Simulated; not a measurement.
# AlGe+ (singlet): trial inputs and their diagnosis at distance Ge1–Al2 = 10.574 Å

4 inputs are run for AlGe+ (singlet) as typed; the log has to tell whether the result can be used and what must change.

Method: the settings change from run to run; program: unnamed code, Gaussian basis.

17 further runs of the same task are left out: 15 that didn't finish, 2 set aside as unsound or not needed.

### Step 1. The system

The geometry derives from a PBE0/def2-TZVP stationary point (not a proven minimum). One bond is set to the value named and the two fragments are kept rigid. No spin-orbit coupling is included. 

2 atoms, charge 1, spin multiplicity 1.

Atoms are counted from 1 here; the program's logs count them from 0.

No contacts short enough for the rule that draws bonds.

### Step 2. Input 1

in.yaml

```yaml
crystal:
  periodic: [false, false, false]
  atoms:
    - {symbol: Ge, position_ang: [0.000000, 0.000000, 0.000000]}
    - {symbol: Al, position_ang: [0.000000, 0.000000, 10.574000]}
basis:
  gaussian: {orbitals: 6-31G}
total_charge: 1
correlation: {method: fic_mrcisd_q_relaxed, electrons: valence, active_space: {window: {electrons: 4, orbitals: 2}, states: [{multiplicity: 1, weights: [1, 1, 0.5]}]}}
scf: {lower_state_search: off}
```

The run is started by

```
$ dft run in.yaml --threads 1 --pin off --events-out ev --progress --plain --max-ram 2393MiB
```

What it wrote:

```text
Functional definition: HF
  name "HF"
  cite "Fock, Z. Phys. 61, 126 (1930) doi:10.1007/BF01340294"
  parent pbe
  exchange = exact_x
  correlation = 0
these checks for a lower state are left out or cut short: stability, starts, cluster_reference, orbital_swaps, neighbouring_geometries, increment
619 factors; integrals over basis functions are off by at most 6.7e-8 eV
mean field evaluation 1: about -63037.3301 eV, gradient 7.4e0 eV
mean field evaluation 2: about -63037.3306 eV, gradient 7.4e0 eV
mean field evaluation 4: about -63037.4854 eV, gradient 5.4e-1 eV
mean field evaluation 8: about -63037.4872 eV, gradient 7.4e-4 eV
mean field -63037.48724023 eV, -2316.5849277350 hartree, gradient 2.9e-6 eV, S^2 0.000000; 0 other end points of the search recorded, 0 dependent functions left out
reference -63037.48724023 eV, -2316.5849277350 hartree; 22, 22 occupied and 20, 20 virtual orbitals, 619 factors
Error: 3 states are sought, and the space of determinants holds 1 states of this symmetry and spin
```

Wall time 0.45 s (1 thread of Arm Neoverse V1, shared host).

**Diagnosis.** The run stopped with an error. It says: «3 states are sought, and the space of determinants holds 1 states of this symmetry and spin». Cure: ask for fewer states or enlarge the space.

### Step 3. Input 2

in.yaml

```yaml
crystal:
  periodic: [false, false, false]
  atoms:
    - {symbol: Ge, position_ang: [0.000000, 0.000000, 0.000000]}
    - {symbol: Al, position_ang: [0.000000, 0.000000, 10.574000]}
basis:
  gaussian: {orbitals: 6-31G, fitting: {mean_field: def2-universal-jkfit}}
total_charge: 1
correlation: {method: fic_mrcisd_q, electrons: outside_noble_gas, active_space: {window: {electrons: 2, orbitals: 2}, places: [1, 2]}}
```

Launched as before.

What it wrote:

```text
Error: invalid value for `correlation.active_space`: name one of window, places and ras
```

It took 0.03 s on 1 thread of Arm Neoverse V1, shared host.

What is wrong: The run was refused. The active space is defined twice. Fix: keep one definition.

### Step 4. Input 3

in.yaml

```yaml
crystal:
  periodic: [false, false, false]
  atoms:
    - {symbol: Ge, position_ang: [0.000000, 0.000000, 0.000000]}
    - {symbol: Al, position_ang: [0.000000, 0.000000, 10.574000]}
basis:
  gaussian: {orbitals: cc-pVDZ}
total_charge: 1
correlation: {active_space: {ras: {orbitals: [3, 0, 23], electrons: 3, max_holes: 2, max_particles: 2}, fixed_orbitals: true}}
scf: {omitted_lower_state_checks: [cluster_reference]}
```

Same command.

What it wrote:

```text
Functional definition: HF
  name "HF"
  cite "Fock, Z. Phys. 61, 126 (1930) doi:10.1007/BF01340294"
  parent pbe
  exchange = exact_x
  correlation = 0
these checks for a lower state are left out or cut short: cluster_reference
511 factors; integrals over basis functions are off by at most 8.8e-5 eV
mean field evaluation 1: about -63045.8872 eV, gradient 5.9e0 eV
mean field evaluation 2: about -63045.8870 eV, gradient 5.9e0 eV
mean field evaluation 4: about -63046.0367 eV, gradient 3.0e-1 eV
mean field evaluation 8: about -63046.0372 eV, gradient 1.7e-6 eV
mean field evaluation 16: about -63045.9969 eV, gradient 4.2e-5 eV
mean field evaluation 32: about -63046.0128 eV, gradient 1.5e0 eV
mean field evaluation 64: about -63046.0369 eV, gradient 7.3e-2 eV
mean field -63046.03721911 eV, -2316.8991336635 hartree, gradient 7.6e-7 eV, S^2 0.000000; 9 other end points of the search recorded, 0 dependent functions left out
reference -63046.03721911 eV, -2316.8991336635 hartree; 22, 22 occupied and 23, 23 virtual orbitals, 511 factors
Error: 3 electrons in 26 orbitals form no window around the highest filled level of the reference
```

Wall time 0.87 s (1 thread of Arm Neoverse V1, shared host).

**Diagnosis.** The run stopped with an error. The electron count of the restricted space is wrong. To mend it, count the correlated electrons again.

### Step 5. Input 4

in.yaml

```yaml
crystal:
  periodic: [false, false, false]
  atoms:
    - {symbol: Ge, position_ang: [0.000000, 0.000000, 0.000000]}
    - {symbol: Al, position_ang: [0.000000, 0.000000, 10.574000]}
basis:
  gaussian: {orbitals: "6-31G*"}
total_charge: 1
magnetization: {spin_polarized: false}
correlation: {method: fic_mrcisd_q, electrons: outside_noble_gas}
output: {forces: true}
```

The command is unchanged.

What it wrote:

```text
Error: this correlation method needs an active space: name one as the reference
```

Run time: 0.03 s. Hardware: 1 thread of Arm Neoverse V1, shared host.

What is wrong: The run was refused. This method needs an active space and has none. Cure: add an active_space block.

### Step 6. How the runs ended

```
input                         level                ended                                                                                        cause    time
    1  MRCISD+Q(relaxed)(4,2)/6-31G  stopped by an error  3 states are sought, and the space of determinants holds 1 states of this symmetry and spin  0.45 s
    2           MRCISD+Q(2,2)/6-31G              refused                                                            the active space is defined twice  0.03 s
    3                  CISD/cc-pVDZ  stopped by an error                                          the electron count of the restricted space is wrong  0.87 s
    4         'fic_mrcisd_q'/6-31G*              refused                                               this method needs an active space and has none  0.03 s
```

2 stopped by an error, 2 refused.
